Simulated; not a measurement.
# MgO: a test of stability by relaxation

This session takes MgO and sets out to relax the cell and disturb the structure and relax it again.

Method: DFT r2SCAN, scalar-relativistic, plane waves, PAW.

## (1) The structure to begin with

Symmetry: P6_3mc, No. 186, hexagonal system. Conventional cell: a = 3.308 Å, b = 3.308 Å, c = 4.983 Å, α = 90.00°, β = 90.00°, γ = 120.00°. Mg (site symmetry 3m) is surrounded by 4 O at 1.97 to 1.99 Å. Around O (site symmetry 3m) lie 4 Mg at 1.97 to 1.99 Å.

As a file:

```cif
data_structure
_symmetry_space_group_name_H-M 'P 1'
_symmetry_Int_Tables_number 1
_cell_length_a 3.3078
_cell_length_b 3.3078
_cell_length_c 4.9829
_cell_angle_alpha 90.000
_cell_angle_beta 90.000
_cell_angle_gamma 120.000
_cell_volume 47.22
loop_
_atom_site_label
_atom_site_type_symbol
_atom_site_fract_x
_atom_site_fract_y
_atom_site_fract_z
_atom_site_occupancy
Mg1 Mg 0.33333 0.66667 0.00216 1
Mg2 Mg 0.66667 0.33333 0.50216 1
O1 O 0.33333 0.66667 0.40244 1
O2 O 0.66667 0.33333 0.90244 1
```

Source of the structure: the Materials Project (structure only).

## (2) A first look at the start

input.yaml

```yaml
crystal:
  lattice:
    - [3.3077869865, 0.0, 0.0]
    - [-1.6538934933, 2.8646275606, 0.0]
    - [0.0, 0.0, 4.98288167]
  atoms:
    - { symbol: Mg, position: [0.33333333, 0.66666667, 0.00215974] }
    - { symbol: Mg, position: [0.66666667, 0.33333333, 0.50215974] }
    - { symbol: O, position: [0.33333333, 0.66666667, 0.40244026] }
    - { symbol: O, position: [0.66666667, 0.33333333, 0.90244026] }
basis:
  ecutwfc: 500
kpoints:
  mp_grid: { grid: [6, 6, 4] }
hamiltonian:
  xc: r2scan
scf:
  occupations: { method: gaussian, width: 0.1 }
output:
  forces: true
  stress: true
  eigenvalues: true
```

Launch:

```console
> dft run input.yaml --threads 1 --pin off --max-ram 2560MiB --backend cpu --events-out ev --progress --plain --runs-dir out
```

Output:

```text
[... 35 lines left out ...]
SCF 1 converged in 7 iterations: F = -4996.212334 eV  dr2 = 1.03e-8
SCF converged after 7 iterations
Free energy (F): -4996.212334 eV
Harris-Foulkes:  -4996.212334 eV  (|F-HF|=1.60e-9)
Internal energy: -4996.212334 eV  (E = F + TS)
E sigma→0 (E₀):  -4996.212334 eV
Fermi energy:    6.717183 eV
--- Per-component energies (eV) ---
  E_band       = -707.696007
  E_kinetic    = 509.892421
  E_local      = -3735.904318  (includes V_loc(G=0)·N_el)
  E_nonlocal   = 285.516606
  E_hartree    = 1333.652040
  E_xc         = -204.887731
  E_vxc        = -296.245575  (∫ρ·V_xc dr)
  E_paw        = -911.394326  (= ΣΔE_a)
  E_vpaw       = -157.847637  (= ΣTr[D̂ρ^β])
  E_aug_tail   = 0.002038  (compensation charges beyond the density's cutoff)
  E_vtau       = 19.585689  (kinetic-family band-sum trace: ∫τ·v_τ [+ j·A + Jᵃ·Aᵃ] dr)
  E_ewald      = -2272.972765
  E_core_change = -0.116298  (= ΣΔE_core)
  E_smearing   = -0.000000  (= −TS)
  E_closure    = -0.000000  (closes the sum)
  Σ components = -4996.212334   (vs F -4996.212334, Δ=0.00e0)
--- Forces (eV/Å), atoms counted from 1 ---
  atom   1  Mg    -0.00000000     0.00000000     0.02532148
  atom   2  Mg     0.00000000    -0.00000000     0.02532148
  atom   3  O     -0.00000000     0.00000000    -0.02534429
  atom   4  O     -0.00000000    -0.00000000    -0.02534429
  max |Σ_I F_I| component: 4.56e-5 eV/Å
--- Stress (GPa, compression-positive) ---
       -0.658572      -0.000000      -0.000000
        0.000000      -0.658572      -0.000000
       -0.000000      -0.000000      -0.340914
  P = ⅓ Tr σ = -0.5527 GPa (-5.527 kbar)
--- Band table (eV; the first three rows and the last of 21) ---
  k-point 0: bands = ["-69.7868", "-69.7825", "-34.9474", "-34.8982", "-34.8862", "-34.8862", "-34.8773", "-34.8773", "-12.5730", "-11.7699", "1.3816", "3.8485", "3.8485", "4.1867", "4.1867", "4.6452", "8.7892", "14.0572", "15.8540", "19.6904"]
  k-point 1: bands = ["-69.7861", "-69.7832", "-34.9403", "-34.9055", "-34.8849", "-34.8849", "-34.8786", "-34.8786", "-12.4609", "-11.8936", "1.7198", "3.8962", "3.8962", "3.9012", "4.1353", "4.1353", "9.6612", "13.0211", "16.9389", "19.7470"]
  k-point 2: bands = ["-69.7847", "-69.7847", "-34.9230", "-34.9230", "-34.8817", "-34.8817", "-34.8817", "-34.8817", "-12.1831", "-12.1831", "2.6540", "2.6540", "4.0139", "4.0139", "4.0139", "4.0139", "11.3297", "11.3297", "18.8877", "18.8877"]
  k-point 20: bands = ["-69.7830", "-69.7830", "-34.9313", "-34.9313", "-34.8967", "-34.8967", "-34.8941", "-34.8941", "-11.7439", "-11.7439", "2.0220", "2.0220", "2.5303", "2.5303", "4.2541", "4.2541", "13.8386", "13.8386", "15.4633", "15.4633"]
```

Run time: 4.2 s. Hardware: 1 thread of AMD EPYC 7R43 (Zen 3), shared host; peak memory 0.46 GiB.

Read-out: pressure -0.6 GPa, largest force 0.03 eV/Å, gap on this mesh 4.14 eV. By this gap the next run takes a mesh of 12×12×6 and a smearing of 0.02 eV.

## (3) Relaxing cell and atoms

Changes to input.yaml since step 2:

```diff
@@ -13,3 +13,3 @@
 kpoints:
-  mp_grid: { grid: [6, 6, 4] }
+  mp_grid: { grid: [12, 12, 6] }
 hamiltonian:
@@ -17,3 +17,3 @@
 scf:
-  occupations: { method: gaussian, width: 0.1 }
+  occupations: { method: gaussian, width: 0.02 }
 output:
@@ -22 +22,6 @@
   eigenvalues: true
+relax:
+  adjacent_minimum: "off"
+  f_tol: 0.005
+  max_steps: 80
+  cell: { stress_tol: 0.05 }
```

Launch:

```console
> dft run input.yaml --threads 1 --pin off --max-ram 2560MiB --backend cpu --events-out ev --progress --plain --runs-dir out
```

Output:

```text
Warning: RAYON_NUM_THREADS=1 ignored (pool sized by the plan → 1); use --threads N
Engine: dft, x86_64-unknown-linux-gnu
Pseudopotentials: kind: paw
Pseudopotential: Mg, paw, valence charge 10, recommended cutoff 500 eV (meta_gga), Mg.paw
Pseudopotential: O, paw, valence charge 6, recommended cutoff 500 eV (meta_gga), O.paw
Functional definition: r2SCAN
  parameter k0 = 0.174
  parameter k1 = 0.065
  parameter a1 = 4.9479
  exchange = r2scan_x(k0 = k0, k1 = k1, a1 = a1)
  correlation = r2scan_c
Crystal: 4 atoms, lattice volume = 47.216 Å³
Basis set: ecut = 500 eV, 1171 PW (Γ), exchange–correlation on 100×100×160 points (64 copies of the dense FFT grid, shifted against one another)
Bands: 20, of which v1, the nominal top of the filled ones, is band 16 counted from 1 (15 counted from 0)
Symmetry: 12 space group operations
Space group: P63mc (ITA 186), of the structure as read, at distance tolerance 3.6e-5 Å
k-points: 76 of 864 (time reversal used)
Non-local potential: Mg, projectors of the file, l = 0: 3, l = 1: 2, l = 2: 1
Non-local potential: O, projectors of the file, l = 0: 2, l = 1: 2, l = 2: 1
PAW form: soft (Blöchl's): semilocal exchange-correlation on the pseudo side does not see the compensation charge
PAW frozen core: Mg, regenerated for the run's functional (the file was generated under x = pbe(κ = 0.804, μ = 0.2195149727645171), c = pbe(β = 0.06672455060314922))
PAW frozen core: O, regenerated for the run's functional (the file was generated under x = pbe(κ = 0.804, μ = 0.2195149727645171), c = pbe(β = 0.06672455060314922))
PAW one-centre angular grid: Mg, 302 points (default); XC on 224 Gauss nodes
PAW one-centre angular grid: O, 302 points (default); XC on 160 Gauss nodes
Initial density: superposition of atomic densities (neutral atoms: chi_scale 0, normalization atom), corrected by the library's trained network
Initial wavefunctions: pseudopotential atomic-orbital guess
Functional: x = r2scan, c = r2scan; τ floored in thin density (d = 2e-4 eV/Å³)
SCF iter   1: F=—  HF=-4996.110057 eV  |F-HF|=—  |Δ(HF+E_count)|=         —  Δρ=8.53e-3  dr2=1.84e-2  dr2_τ=1.33e-1  ethr=1.77e-3  ⟨swp⟩=6.1  Hψ=7389  notcnv=0
preconditioner: auto → Resta (q_TF=auto, 2.557 Å⁻¹)  ε∞=3.0  [insulator: Δε(μ)=4.195 eV  Ē_g=15.387 eV  σ=0.020 eV  W_gap=1.00  n_scr=22 (ndim 8)  ℏωp=21.6 eV  f_vac=0.035  D(μ)=0.00/eV (n_scr^D=0)  ε∞_Penn≈3.0]
SCF iter   2: F=—  HF=-4996.212428 eV  |F-HF|=—  |Δ(HF+E_count)|=   1.02e-1  Δρ=4.31e-3  dr2=4.70e-3  dr2_τ=3.56e-4  ethr=5.73e-5  ⟨swp⟩=3.0  Hψ=3952  notcnv=0
SCF iter   3: F=—  HF=-4996.212386 eV  |F-HF|=—  |Δ(HF+E_count)|=   4.27e-5  Δρ=1.15e-3  dr2=2.74e-4  dr2_τ=2.84e-5  ethr=1.47e-5  ⟨swp⟩=3.0  Hψ=3040  notcnv=0
SCF iter   4: F=—  HF=-4996.212415 eV  |F-HF|=—  |Δ(HF+E_count)|=   2.93e-5  Δρ=2.65e-4  dr2=3.69e-5  dr2_τ=3.90e-6  ethr=8.56e-7  ⟨swp⟩=2.5  Hψ=2117  notcnv=0
SCF iter   5: F=—  HF=-4996.212407 eV  |F-HF|=—  |Δ(HF+E_count)|=   7.95e-6  Δρ=8.72e-5  dr2=2.24e-6  dr2_τ=3.32e-7  ethr=1.15e-7  ⟨swp⟩=2.0  Hψ=2084  notcnv=0
SCF iter   6: F=—  HF=-4996.212408 eV  |F-HF|=—  |Δ(HF+E_count)|=   1.49e-6  Δρ=1.91e-5  dr2=1.08e-7  dr2_τ=8.31e-9  ethr=7.01e-9  ⟨swp⟩=2.6  Hψ=2440  notcnv=0
SCF iter   7: F=-4996.212408 eV  HF=-4996.212408 eV  |F-HF|=1.49e-9  |Δ(HF+E_count)|=   3.20e-8  Δρ=4.45e-6  dr2=9.03e-9  dr2_τ=3.14e-10  ethr=3.13e-10  ⟨swp⟩=4.0  Hψ=4408  notcnv=0
SCF 1 converged in 7 iterations: F = -4996.212408 eV  dr2 = 9.03e-9
relax step   1: F+E_penalty+E_count = -4996.21240847 eV  Δ(F+E_penalty+E_count) = +0.000e0 eV  max|allowed force component| = 2.535e-2 eV/Å  Δτ_max = 0.0000 Å  P = -0.552 GPa  Ω = 47.216 Å³  (7 SCF iters, dr2 threshold 1.00e-7 eV, accepted)
Crystal: 4 atoms, lattice volume = 47.140 Å³
Basis set: ecut = 500 eV, 1147 PW (Γ), exchange–correlation on 100×100×160 points (64 copies of the dense FFT grid, shifted against one another)
Initial density: handed on by an earlier stage of this run
Initial wavefunctions: those handed on with the density
iter 1 solved again at ethr=1.22e-7 eV; its pass at ethr=3.10e-3 eV (dr2=3.90e-5 eV) is discarded
SCF iter   1: F=—  HF=-4996.212848 eV  |F-HF|=—  |Δ(HF+E_count)|=         —  Δρ=3.38e-4  dr2=3.52e-5  dr2_τ=2.04e-4  ethr=1.22e-7  ⟨swp⟩=2.0  Hψ=8001  notcnv=0
preconditioner: auto → Resta (q_TF=auto, 2.558 Å⁻¹)  ε∞=3.0  [insulator: Δε(μ)=4.163 eV  Ē_g=15.252 eV  σ=0.020 eV  W_gap=1.00  n_scr=22 (ndim 8)  ℏωp=21.6 eV  f_vac=0.041  D(μ)=0.00/eV (n_scr^D=0)  ε∞_Penn≈3.0]
SCF iter   2: F=—  HF=-4996.212865 eV  |F-HF|=—  |Δ(HF+E_count)|=   1.72e-5  Δρ=1.57e-4  dr2=6.95e-6  dr2_τ=8.98e-7  ethr=1.10e-7  ⟨swp⟩=2.0  Hψ=2128  notcnv=0
SCF iter   3: F=—  HF=-4996.212867 eV  |F-HF|=—  |Δ(HF+E_count)|=   1.93e-6  Δρ=5.44e-5  dr2=1.14e-6  dr2_τ=1.27e-7  ethr=2.17e-8  ⟨swp⟩=2.0  Hψ=2697  notcnv=0
SCF iter   4: F=-4996.212868 eV  HF=-4996.212868 eV  |F-HF|=2.28e-8  |Δ(HF+E_count)|=   4.94e-7  Δρ=1.28e-5  dr2=4.61e-8  dr2_τ=4.06e-9  ethr=1.25e-9  ⟨swp⟩=5.0  Hψ=6610  notcnv=0
SCF 2 converged in 4 iterations: F = -4996.212868 eV  dr2 = 4.61e-8
relax step   2: F+E_penalty+E_count = -4996.21286760 eV  Δ(F+E_penalty+E_count) = -4.591e-4 eV  max|allowed force component| = 2.466e-2 eV/Å  Δτ_max = 0.0013 Å  P = -0.311 GPa  Ω = 47.140 Å³  energy of the carried Pulay correction = +3.357e-5 eV  (4 SCF iters, dr2 threshold 4.00e-7 eV, accepted)
Crystal: 4 atoms, lattice volume = 47.019 Å³
iter 1 solved again at ethr=1.36e-6 eV; its pass at ethr=3.10e-3 eV (dr2=4.35e-4 eV) is discarded
SCF iter   1: F=—  HF=-4996.213446 eV  |F-HF|=—  |Δ(HF+E_count)|=         —  Δρ=1.33e-3  dr2=4.09e-4  dr2_τ=3.88e-3  ethr=1.36e-6  ⟨swp⟩=2.0  Hψ=8233  notcnv=0
preconditioner: auto → Resta (q_TF=auto, 2.559 Å⁻¹)  ε∞=3.0  [insulator: Δε(μ)=4.214 eV  Ē_g=15.270 eV  σ=0.020 eV  W_gap=1.00  n_scr=22 (ndim 8)  ℏωp=21.7 eV  f_vac=0.040  D(μ)=0.00/eV (n_scr^D=0)  ε∞_Penn≈3.0]
SCF iter   2: F=—  HF=-4996.213581 eV  |F-HF|=—  |Δ(HF+E_count)|=   1.35e-4  Δρ=6.83e-4  dr2=1.09e-4  dr2_τ=1.25e-5  ethr=1.28e-6  ⟨swp⟩=2.0  Hψ=2432  notcnv=0
SCF iter   3: F=—  HF=-4996.213622 eV  |F-HF|=—  |Δ(HF+E_count)|=   4.13e-5  Δρ=2.03e-4  dr2=1.35e-5  dr2_τ=2.63e-6  ethr=3.41e-7  ⟨swp⟩=2.6  Hψ=2611  notcnv=0
SCF iter   4: F=—  HF=-4996.213628 eV  |F-HF|=—  |Δ(HF+E_count)|=   5.42e-6  Δρ=5.88e-5  dr2=7.17e-7  dr2_τ=9.23e-8  ethr=4.21e-8  ⟨swp⟩=2.1  Hψ=2153  notcnv=0
SCF iter   5: F=-4996.213629 eV  HF=-4996.213629 eV  |F-HF|=6.57e-8  |Δ(HF+E_count)|=   8.99e-7  Δρ=1.79e-5  dr2=1.02e-7  dr2_τ=9.49e-9  ethr=1.15e-9  ⟨swp⟩=5.0  Hψ=6165  notcnv=0
SCF 3 converged in 5 iterations: F = -4996.213629 eV  dr2 = 1.02e-7
relax step   3: F+E_penalty+E_count = -4996.21362887 eV  Δ(F+E_penalty+E_count) = -7.613e-4 eV  max|allowed force component| = 1.699e-2 eV/Å  Δτ_max = 0.0061 Å  P = +0.185 GPa  Ω = 47.019 Å³  energy of the carried Pulay correction = +8.723e-5 eV  (5 SCF iters, dr2 threshold 3.69e-7 eV, accepted)
Crystal: 4 atoms, lattice volume = 47.054 Å³
Basis set: ecut = 500 eV, 1141 PW (Γ), exchange–correlation on 100×100×160 points (64 copies of the dense FFT grid, shifted against one another)
iter 1 solved again at ethr=4.30e-7 eV; its pass at ethr=3.10e-3 eV (dr2=1.38e-4 eV) is discarded
SCF iter   1: F=—  HF=-4996.213735 eV  |F-HF|=—  |Δ(HF+E_count)|=         —  Δρ=8.03e-4  dr2=1.29e-4  dr2_τ=1.61e-3  ethr=4.30e-7  ⟨swp⟩=2.1  Hψ=8155  notcnv=0
preconditioner: auto → Resta (q_TF=auto, 2.558 Å⁻¹)  ε∞=3.0  [insulator: Δε(μ)=4.224 eV  Ē_g=15.254 eV  σ=0.020 eV  W_gap=1.00  n_scr=22 (ndim 8)  ℏωp=21.7 eV  f_vac=0.040  D(μ)=0.00/eV (n_scr^D=0)  ε∞_Penn≈3.0]
SCF iter   2: F=—  HF=-4996.213792 eV  |F-HF|=—  |Δ(HF+E_count)|=   5.71e-5  Δρ=4.31e-4  dr2=4.22e-5  dr2_τ=4.24e-6  ethr=4.02e-7  ⟨swp⟩=2.0  Hψ=2432  notcnv=0
SCF iter   3: F=—  HF=-4996.213811 eV  |F-HF|=—  |Δ(HF+E_count)|=   1.84e-5  Δρ=9.40e-5  dr2=2.24e-6  dr2_τ=5.89e-7  ethr=1.32e-7  ⟨swp⟩=2.0  Hψ=2598  notcnv=0
SCF iter   4: F=—  HF=-4996.213812 eV  |F-HF|=—  |Δ(HF+E_count)|=   1.57e-6  Δρ=3.94e-5  dr2=2.95e-7  dr2_τ=4.61e-8  ethr=7.01e-9  ⟨swp⟩=2.0  Hψ=2120  notcnv=0
SCF iter   5: F=-4996.213813 eV  HF=-4996.213813 eV  |F-HF|=4.34e-8  |Δ(HF+E_count)|=   3.82e-7  Δρ=1.66e-5  dr2=7.05e-8  dr2_τ=8.06e-9  ethr=3.00e-10  ⟨swp⟩=5.0  Hψ=6165  notcnv=0
SCF 4 converged in 5 iterations: F = -4996.213813 eV  dr2 = 7.05e-8
relax step   4: F+E_penalty+E_count = -4996.21381264 eV  Δ(F+E_penalty+E_count) = -1.838e-4 eV  max|allowed force component| = 7.720e-3 eV/Å  Δτ_max = 0.0040 Å  P = +0.192 GPa  Ω = 47.054 Å³  energy of the carried Pulay correction = +7.170e-5 eV  (5 SCF iters, dr2 threshold 9.61e-8 eV, accepted)
Crystal: 4 atoms, lattice volume = 47.138 Å³
Basis set: ecut = 500 eV, 1153 PW (Γ), exchange–correlation on 100×100×160 points (64 copies of the dense FFT grid, shifted against one another)
iter 1 solved again at ethr=1.41e-7 eV; its pass at ethr=3.10e-3 eV (dr2=4.51e-5 eV) is discarded
SCF iter   1: F=—  HF=-4996.213812 eV  |F-HF|=—  |Δ(HF+E_count)|=         —  Δρ=4.13e-4  dr2=4.05e-5  dr2_τ=4.31e-4  ethr=1.41e-7  ⟨swp⟩=2.1  Hψ=8109  notcnv=0
preconditioner: auto → Resta (q_TF=auto, 2.558 Å⁻¹)  ε∞=3.0  [insulator: Δε(μ)=4.219 eV  Ē_g=15.235 eV  σ=0.020 eV  W_gap=1.00  n_scr=22 (ndim 8)  ℏωp=21.6 eV  f_vac=0.042  D(μ)=0.00/eV (n_scr^D=0)  ε∞_Penn≈3.0]
SCF iter   2: F=—  HF=-4996.213843 eV  |F-HF|=—  |Δ(HF+E_count)|=   3.11e-5  Δρ=2.17e-4  dr2=1.21e-5  dr2_τ=1.15e-6  ethr=1.27e-7  ⟨swp⟩=2.0  Hψ=2244  notcnv=0
SCF iter   3: F=—  HF=-4996.213847 eV  |F-HF|=—  |Δ(HF+E_count)|=   4.26e-6  Δρ=4.96e-5  dr2=7.21e-7  dr2_τ=1.74e-7  ethr=3.78e-8  ⟨swp⟩=3.0  Hψ=2736  notcnv=0
SCF iter   4: F=-4996.213848 eV  HF=-4996.213848 eV  |F-HF|=4.97e-8  |Δ(HF+E_count)|=   5.13e-7  Δρ=1.88e-5  dr2=8.65e-8  dr2_τ=9.00e-9  ethr=3.62e-10  ⟨swp⟩=5.4  Hψ=6803  notcnv=0
SCF 5 converged in 4 iterations: F = -4996.213848 eV  dr2 = 8.65e-8
relax step   5: F+E_penalty+E_count = -4996.21384783 eV  Δ(F+E_penalty+E_count) = -3.519e-5 eV  max|allowed force component| = 7.120e-4 eV/Å  Δτ_max = 0.0020 Å  P = +0.009 GPa  Ω = 47.138 Å³  energy of the carried Pulay correction = +3.426e-5 eV  (4 SCF iters, dr2 threshold 1.16e-7 eV, accepted)
Basis set: ecut = 500 eV, 1153 PW (Γ), exchange–correlation on 96×96×160 points (64 copies of the dense FFT grid, shifted against one another)
Initial wavefunctions: pseudopotential atomic-orbital guess (no wavefunctions were taken with the density)
iter 1 solved again at ethr=2.15e-8 eV; its pass at ethr=3.10e-3 eV (dr2=6.87e-6 eV) is discarded
SCF iter   1: F=—  HF=-4996.213787 eV  |F-HF|=—  |Δ(HF+E_count)|=         —  Δρ=7.08e-5  dr2=1.67e-7  dr2_τ=2.20e-7  ethr=2.15e-8  ⟨swp⟩=3.9  Hψ=11342  notcnv=0
preconditioner: auto → Resta (q_TF=auto, 2.558 Å⁻¹)  ε∞=3.0  [insulator: Δε(μ)=4.220 eV  Ē_g=15.237 eV  σ=0.020 eV  W_gap=1.00  n_scr=22 (ndim 8)  ℏωp=21.6 eV  f_vac=0.041  D(μ)=0.00/eV (n_scr^D=0)  ε∞_Penn≈3.0]
SCF iter   2: F=—  HF=-4996.213794 eV  |F-HF|=—  |Δ(HF+E_count)|=   7.23e-6  Δρ=3.59e-5  dr2=4.44e-8  dr2_τ=3.06e-7  ethr=5.23e-10  ⟨swp⟩=2.1  Hψ=2187  notcnv=0
SCF iter   3: F=—  HF=-4996.213796 eV  |F-HF|=—  |Δ(HF+E_count)|=   1.45e-6  Δρ=4.96e-6  dr2=5.79e-9  dr2_τ=3.15e-9  ethr=1.39e-10  ⟨swp⟩=2.0  Hψ=2128  notcnv=0
SCF iter   4: F=—  HF=-4996.213796 eV  |F-HF|=—  |Δ(HF+E_count)|=   1.07e-8  Δρ=1.50e-6  dr2=4.69e-10  dr2_τ=4.08e-10  ethr=1.81e-11  ⟨swp⟩=2.0  Hψ=2128  notcnv=0
SCF iter   5: F=-4996.213796 eV  HF=-4996.213796 eV  |F-HF|=1.46e-11  |Δ(HF+E_count)|=   1.78e-9  Δρ=2.54e-7  dr2=1.12e-11  dr2_τ=5.50e-12  ethr=1.00e-12  ⟨swp⟩=3.0  Hψ=6150  notcnv=0
SCF 6 converged in 5 iterations: F = -4996.213796 eV  dr2 = 1.12e-11
relax step   6: F+E_penalty+E_count = -4996.21379588 eV  Δ(F+E_penalty+E_count) = +5.195e-5 eV  max|allowed force component| = 5.426e-4 eV/Å  Δτ_max = 0.0000 Å  P = +0.010 GPa  Ω = 47.138 Å³  stress off target by 1.64e-2 GPa  SCF on the basis re-selected at this cell (its energy is not comparable with the rows above)  (5 SCF iters)
basis re-selected at this cell: Δ(F+E_penalty+E_count) = +5.195e-5 eV, ΔP = +0.002 GPa vs the last step (what re-selecting the basis moved, of the pressure what is left beyond the Pulay correction that the steps carried, after the strain that the cell walked since its last selection, with what the two solves' SCF thresholds leave and, on support functions, any second-order correction that the steps lacked; it is no measure of the basis error at this ecutwfc). The dense FFT grid was sized anew with the basis: this SCF ran on 24×24×40 points, the steps before it on 25×25×40, so part of this shift can come from that change (see relax.cell in the input reference). This SCF's stress stands 1.64e-2 GPa from its target on what of the cell is left free (relax.cell.stress_tol is 5.00e-2 GPa) and its largest allowed force component is 5.43e-4 eV/Å (relax.f_tol is 5.00e-3 eV/Å): within both
SCF converged after 5 iterations
Free energy (F): -4996.213796 eV
Harris-Foulkes:  -4996.213796 eV  (|F-HF|=1.46e-11)
Internal energy: -4996.213796 eV  (E = F + TS)
E sigma→0 (E₀):  -4996.213796 eV
Fermi energy:    6.701977 eV
--- Per-component energies (eV) ---
  E_band       = -706.999753
  E_kinetic    = 510.075727
  E_local      = -3734.999999  (includes V_loc(G=0)·N_el)
  E_nonlocal   = 285.542867
  E_hartree    = 1333.431178
  E_xc         = -204.943612
  E_vxc        = -296.318873  (∫ρ·V_xc dr)
  E_paw        = -911.360752  (= ΣΔE_a)
  E_vpaw       = -157.748225  (= ΣTr[D̂ρ^β])
  E_aug_tail   = 0.002052  (compensation charges beyond the density's cutoff)
  E_vtau       = 19.584455  (kinetic-family band-sum trace: ∫τ·v_τ [+ j·A + Jᵃ·Aᵃ] dr)
  E_ewald      = -2273.844958
  E_core_change = -0.116298  (= ΣΔE_core)
  E_smearing   = -0.000000  (= −TS)
  E_closure    = -0.000000  (closes the sum)
  Σ components = -4996.213796   (vs F -4996.213796, Δ=0.00e0)
--- Forces (eV/Å), atoms counted from 1 ---
  atom   1  Mg     0.00000000     0.00000000    -0.00051503
  atom   2  Mg     0.00000000    -0.00000000    -0.00051503
  atom   3  O      0.00000000     0.00000000     0.00057023
  atom   4  O     -0.00000000    -0.00000000     0.00057023
  max |Σ_I F_I| component: 1.10e-4 eV/Å
--- Stress (GPa, compression-positive) ---
        0.007568      -0.000000      -0.000000
       -0.000000       0.007568       0.000000
       -0.000000       0.000000       0.016355
  P = ⅓ Tr σ = 0.0105 GPa (0.105 kbar)
--- Band table (eV; the first three rows and the last of 76) ---
  k-point 0: bands = ["-69.7494", "-69.7454", "-34.9074", "-34.8585", "-34.8500", "-34.8500", "-34.8416", "-34.8416", "-12.5669", "-11.7852", "1.3642", "3.9042", "3.9042", "4.2146", "4.2146", "4.5918", "8.8121", "14.0528", "15.7685", "19.8430"]
  k-point 1: bands = ["-69.7492", "-69.7457", "-34.9042", "-34.8618", "-34.8494", "-34.8494", "-34.8422", "-34.8422", "-12.5174", "-11.8407", "1.5160", "3.9242", "3.9242", "4.1930", "4.1930", "4.2302", "9.2301", "13.4953", "16.3435", "19.8623"]
  k-point 2: bands = ["-69.7484", "-69.7464", "-34.8953", "-34.8709", "-34.8479", "-34.8479", "-34.8437", "-34.8437", "-12.3800", "-11.9897", "1.9550", "3.4511", "3.9794", "3.9794", "4.1345", "4.1345", "10.1858", "12.4647", "17.4602", "19.9985"]
  k-point 75: bands = ["-69.7457", "-69.7457", "-34.8925", "-34.8925", "-34.8616", "-34.8616", "-34.8579", "-34.8579", "-11.7344", "-11.7344", "2.0539", "2.0539", "2.5329", "2.5329", "4.2262", "4.2262", "13.8599", "13.8599", "15.4590", "15.4590"]
--- Relaxed structure (5 steps of the walk, 5 accepted, 1 SCFs on fresh bases) ---
  F+E_penalty+E_count = -4996.21379588 eV   max|allowed force component| = 5.426e-4 eV/Å   (the final SCF, on the basis selected at the relaxed cell)
  cell:  # Å, volume = 47.1384 Å³
    - [3.2888257899809075, 2.870205876886651e-11, 1.0770314913065883e-18]
    - [-1.6444128950153103, 2.84820668273054, -8.627169320091363e-19]
    - [1.6224504473774286e-18, -5.639323488534679e-19, 5.032256046837343]
  atoms:
    - { symbol: Mg, position: [0.3333333333333333, 0.6666666666666666, 0.004853769574034742] }
    - { symbol: Mg, position: [0.6666666666666666, 0.33333333333333326, 0.5048537695740347] }
    - { symbol: O, position: [0.3333333333333333, 0.6666666666666666, 0.39974623042596513] }
    - { symbol: O, position: [0.6666666666666666, 0.33333333333333326, 0.8997462304259652] }
```

Run time: 72 s. Hardware: 1 thread of AMD EPYC 7R43 (Zen 3), shared host; peak memory 0.52 GiB.

Relaxation path:

```
step  energy from step 1 (eV/cell)  largest force component (eV/Å)  pressure (GPa)  volume (Å³)
   1                        0.0000                          0.0253           -0.55        47.22
   2                       -0.0005                          0.0247           -0.31        47.14
   3                       -0.0012                          0.0170            0.19        47.02
   4                       -0.0014                          0.0077            0.19        47.05
   5                       -0.0014                          0.0007            0.01        47.14
   6                       -0.0014                          0.0005            0.01        47.14
```

Step 1 is the start. Step 6 repeats the geometry before it on a plane-wave basis chosen anew for that cell, so its energy need not be comparable with the rows above.

|  | before | after | change |
| --- | --- | --- | --- |
| a (Å) | 3.308 | 3.289 | -0.6 % |
| b (Å) | 3.308 | 3.289 | -0.6 % |
| c (Å) | 4.983 | 5.032 | +1.0 % |
| volume (Å³/atom) | 11.80 | 11.78 | -0.2 % |
| shortest distance (Å) | 1.973 | 1.971 | -0.1 % |
| space group (0.01 Å) | P6_3mc | P6_3mc | same |

Forces and stress were held to the start's 12 operations: a distortion of lower symmetry was not tested.

(Continued in part 2 of 3.)
